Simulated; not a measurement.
# Ta3Ru: single points about a listed cell

Aim: see how energy, forces, stress and gap of Ta3Ru answer to further strains and shifts, swapped elements. Nothing is relaxed unless a step says so.

Method: DFT PBEsol, scalar-relativistic, plane waves, PAW.

### Step 1. The system as given

The structure is cubic, space group Fm-3m (No. 225). The conventional cell has a = 6.437 Å, b = 6.437 Å, c = 6.437 Å, α = 90.00°, β = 90.00°, γ = 90.00°. Ta (site symmetry -43m) has 4 Ta at 2.79 Å and 4 Ru at 2.79 Å as nearest neighbours. Ta (site symmetry m-3m) is surrounded by 8 Ta at 2.79 Å. Ru (site symmetry m-3m) has 8 Ta at 2.79 Å as nearest neighbours.

As a file:

```
CELL_PARAMETERS angstrom
0.00000 3.21829 3.21829
3.21829 0.00000 3.21829
3.21829 3.21829 0.00000
ATOMIC_POSITIONS crystal
Ta 0.25000 0.25000 0.25000
Ta 0.75000 0.75000 0.75000
Ta 0.50000 0.50000 0.50000
Ru 0.00000 0.00000 0.00000
```

The structure comes from the Materials Project (structure only).

### Step 2. Substitution of an element, cell strained: Ru → Mo, first probe

Against the listed cell: Mo takes all sites of Ru, and lengths are scaled by 1.007 as a first guess of the size; strain xx, yy, zz, yz, xz, xy = +2.4, +2.4, +2.4, +0.0, +0.0, +0.0 %.

input.yaml reads:

```yaml
crystal:
  lattice:
    - [0.0, 3.3186017026, 3.3186017026]
    - [3.3186017026, 0.0, 3.3186017026]
    - [3.3186017026, 3.3186017026, 0.0]
  atoms:
    - { symbol: Ta, position: [0.25, 0.25, 0.25] }
    - { symbol: Ta, position: [0.75, 0.75, 0.75] }
    - { symbol: Ta, position: [0.5, 0.5, 0.5] }
    - { symbol: Mo, position: [0.0, 0.0, 0.0] }
basis:
  ecutwfc: 420
kpoints:
  mp_grid: { grid: [6, 6, 6] }
hamiltonian:
  xc: pbesol
scf:
  occupations: { method: gaussian, width: 0.1 }
output:
  forces: true
  stress: true
  eigenvalues: true
```

On the command line:

```bash
> dft run input.yaml --threads 1 --pin off --max-ram 1331MiB --backend cpu --events-out ev --progress --plain --runs-dir out
```

Log, shortened:

```text
[...]
SCF converged after 6 iterations
Free energy (F): -34317.008235 eV
[...]
E sigma→0 (E₀):  -34316.994049 eV
Entropy (-TS):   -0.028372 eV (-7.093 meV/atom)
Fermi energy:    17.831627 eV
[...]
--- Forces (eV/Å), atoms counted from 1 ---
  atom   1  Ta    -0.00000000     0.00000000     0.00000000
  atom   2  Ta     0.00000000     0.00000000    -0.00000000
  atom   3  Ta     0.00000000    -0.00000000     0.00000000
  atom   4  Mo    -0.00000000     0.00000000    -0.00000000
[...]
--- Stress (GPa, compression-positive) ---
      -14.316380       0.000000      -0.000000
        0.000000     -14.316380       0.000000
        0.000000      -0.000000     -14.316380
  P = ⅓ Tr σ = -14.3164 GPa (-143.164 kbar)
--- Band table (eV; the first three rows and the last of 16) ---
[...]
```

Wall time 2.5 s (1 thread of an Arm CPU, shared host); peak memory 0.34 GiB.

### Step 3. One element swapped, cell strained: Ru → Mo

Changes to input.yaml since step 2:

```diff
@@ -13,3 +13,3 @@
 kpoints:
-  mp_grid: { grid: [6, 6, 6] }
+  mp_grid: { grid: [12, 12, 12] }
 hamiltonian:
```

On the command line:

```bash
> dft run input.yaml --threads 1 --pin off --max-ram 1331MiB --backend cpu --events-out ev --progress --plain --runs-dir out
```

Log, shortened:

```text
Warning: RAYON_NUM_THREADS=1 ignored (pool sized by the plan → 1); use --threads N
[...]
Pseudopotentials: kind: paw
Pseudopotential: Ta, paw, valence charge 13, recommended cutoff 420 eV (normal), Ta.paw
Pseudopotential: Mo, paw, valence charge 14, recommended cutoff 420 eV (normal), Mo.paw
Functional definition: PBEsol
[...]
Crystal: 4 atoms, lattice volume = 73.096 Å³
Basis set: ecut = 420 eV, 1459 PW (Γ), exchange–correlation on 64×64×64 points (8 copies of the dense FFT grid, shifted against one another)
Bands: 32, of which v1, the nominal top of the filled ones, is band 27 counted from 1 (26 counted from 0)
Symmetry: 48 space group operations
Space group: Fm-3m (ITA 225), of the structure as read, at distance tolerance 4.2e-5 Å
k-points: 72 of 1728
[...]
SCF iter   1: F=—  HF=-34317.009359 eV  |F-HF|=—  |Δ(HF+E_count)|=         —  Δρ=7.02e-3  dr2=7.30e-2  ethr=1.77e-3  ⟨swp⟩=4.4  Hψ=9144  notcnv=0
[...]
SCF iter   6: F=-34316.999733 eV  HF=-34316.999733 eV  |F-HF|=2.65e-9  |Δ(HF+E_count)|=   1.06e-8  Δρ=2.12e-6  dr2=3.46e-9  ethr=1.38e-10  ⟨swp⟩=5.2  Hψ=8561  notcnv=0
[...]
SCF converged after 6 iterations
Free energy (F): -34316.999733 eV
[...]
E sigma→0 (E₀):  -34316.987800 eV
Entropy (-TS):   -0.023865 eV (-5.966 meV/atom)
Fermi energy:    17.855914 eV
[...]
--- Forces (eV/Å), atoms counted from 1 ---
  atom   1  Ta     0.00000000     0.00000000     0.00000000
  atom   2  Ta    -0.00000000     0.00000000     0.00000000
  atom   3  Ta     0.00000000     0.00000000    -0.00000000
  atom   4  Mo    -0.00000000     0.00000000     0.00000000
[...]
--- Stress (GPa, compression-positive) ---
      -14.492053       0.000000       0.000000
        0.000000     -14.492053      -0.000000
        0.000000      -0.000000     -14.492053
  P = ⅓ Tr σ = -14.4921 GPa (-144.921 kbar)
--- Band table (eV; the first three rows and the last of 72) ---
[...]
```

Wall time 9 s (1 thread of an Arm CPU, shared host); peak memory 0.41 GiB.

### Step 4. A distortion of lower symmetry

The change: strain xx, yy, zz, yz, xz, xy = +0.3, +0.3, +9.3, +0.0, +0.0, +0.0 %; atoms moved by 0.25 Å root mean square, at most 0.41 Å.

input.yaml reads:

```yaml
crystal:
  lattice:
    - [0.0, 3.2279736527, 3.5176194476]
    - [3.2279736527, 0.0, 3.5176194476]
    - [3.2279736527, 3.2279736527, 0.0]
  atoms:
    - { symbol: Ta, position: [0.2601153344, 0.2601153344, 0.2398846656] }
    - { symbol: Ta, position: [0.7601153344, 0.7601153344, 0.7398846656] }
    - { symbol: Ta, position: [0.54291801, 0.54291801, 0.45708199] }
    - { symbol: Ru, position: [-0.0631486787, -0.0631486787, 0.0631486787] }
basis:
  ecutwfc: 420
kpoints:
  mp_grid: { grid: [10, 10, 10] }
hamiltonian:
  xc: pbesol
scf:
  occupations: { method: gaussian, width: 0.1 }
output:
  forces: true
  stress: true
  eigenvalues: true
```

On the command line:

```bash
> dft run input.yaml --threads 1 --pin off --max-ram 1331MiB --backend cpu --events-out ev --progress --plain --runs-dir out
```

Log, shortened:

```text
Warning: RAYON_NUM_THREADS=1 ignored (pool sized by the plan → 1); use --threads N
[...]
Pseudopotentials: kind: paw
Pseudopotential: Ta, paw, valence charge 13, recommended cutoff 420 eV (normal), Ta.paw
Pseudopotential: Ru, paw, valence charge 16, recommended cutoff 420 eV (normal), Ru.paw
Functional definition: PBEsol
[...]
Crystal: 4 atoms, lattice volume = 73.306 Å³
Basis set: ecut = 420 eV, 1427 PW (Γ), exchange–correlation on 64×64×64 points (8 copies of the dense FFT grid, shifted against one another)
Bands: 33, of which v1, the nominal top of the filled ones, is band 28 counted from 1 (27 counted from 0)
Symmetry: 8 space group operations
Space group: I4mm (ITA 107), of the structure as read, at distance tolerance 4.2e-5 Å
k-points: 102 of 1000 (time reversal used)
[...]
SCF iter   1: F=—  HF=-35235.035199 eV  |F-HF|=—  |Δ(HF+E_count)|=         —  Δρ=1.40e-2  dr2=2.57e-1  ethr=1.77e-3  ⟨swp⟩=4.2  Hψ=11829  notcnv=0
[...]
SCF iter   6: F=-35235.009815 eV  HF=-35235.009815 eV  |F-HF|=5.49e-8  |Δ(HF+E_count)|=   1.54e-7  Δρ=8.43e-6  dr2=7.38e-8  ethr=1.82e-10  ⟨swp⟩=6.8  Hψ=15755  notcnv=0
[...]
SCF converged after 6 iterations
Free energy (F): -35235.009815 eV
[...]
E sigma→0 (E₀):  -35234.997181 eV
Entropy (-TS):   -0.025268 eV (-6.317 meV/atom)
Fermi energy:    17.910481 eV
[...]
--- Forces (eV/Å), atoms counted from 1 ---
  atom   1  Ta     0.00000000     0.00000000    -0.05342769
  atom   2  Ta     0.00000000     0.00000000    -0.05342769
  atom   3  Ta     0.00000000     0.00000000    -2.98658886
  atom   4  Ru     0.00000000     0.00000000     3.09357089
[...]
--- Stress (GPa, compression-positive) ---
      -10.260102       0.000000       0.000000
        0.000000     -10.260102       0.000000
        0.000000       0.000000      -8.997618
  P = ⅓ Tr σ = -9.8393 GPa (-98.393 kbar)
--- Band table (eV; the first three rows and the last of 102) ---
[...]
```

It took 23 s on 1 thread of an Arm CPU, shared host; peak memory 0.44 GiB.

### Step 5. Summary of results

| step | case | energy (meV/atom) | pressure (GPa) | largest force (eV/Å) | gap on the mesh (eV) |
| --- | --- | --- | --- | --- | --- |
| 3 | one element swapped, cell strained: Ru → Mo | n/a | -14.5 | 0.00 | 0.00 |
| 4 | a distortion of lower symmetry | +0.0 | -9.8 | 3.09 | 0.00 |

Energies are counted from step 4, with the smearing taken to zero. Other atoms or functionals have another zero of energy (n/a). A gap of 0.00 means none on the mesh at this level.

**Reading.** Spin-orbit coupling is left out for Ta.
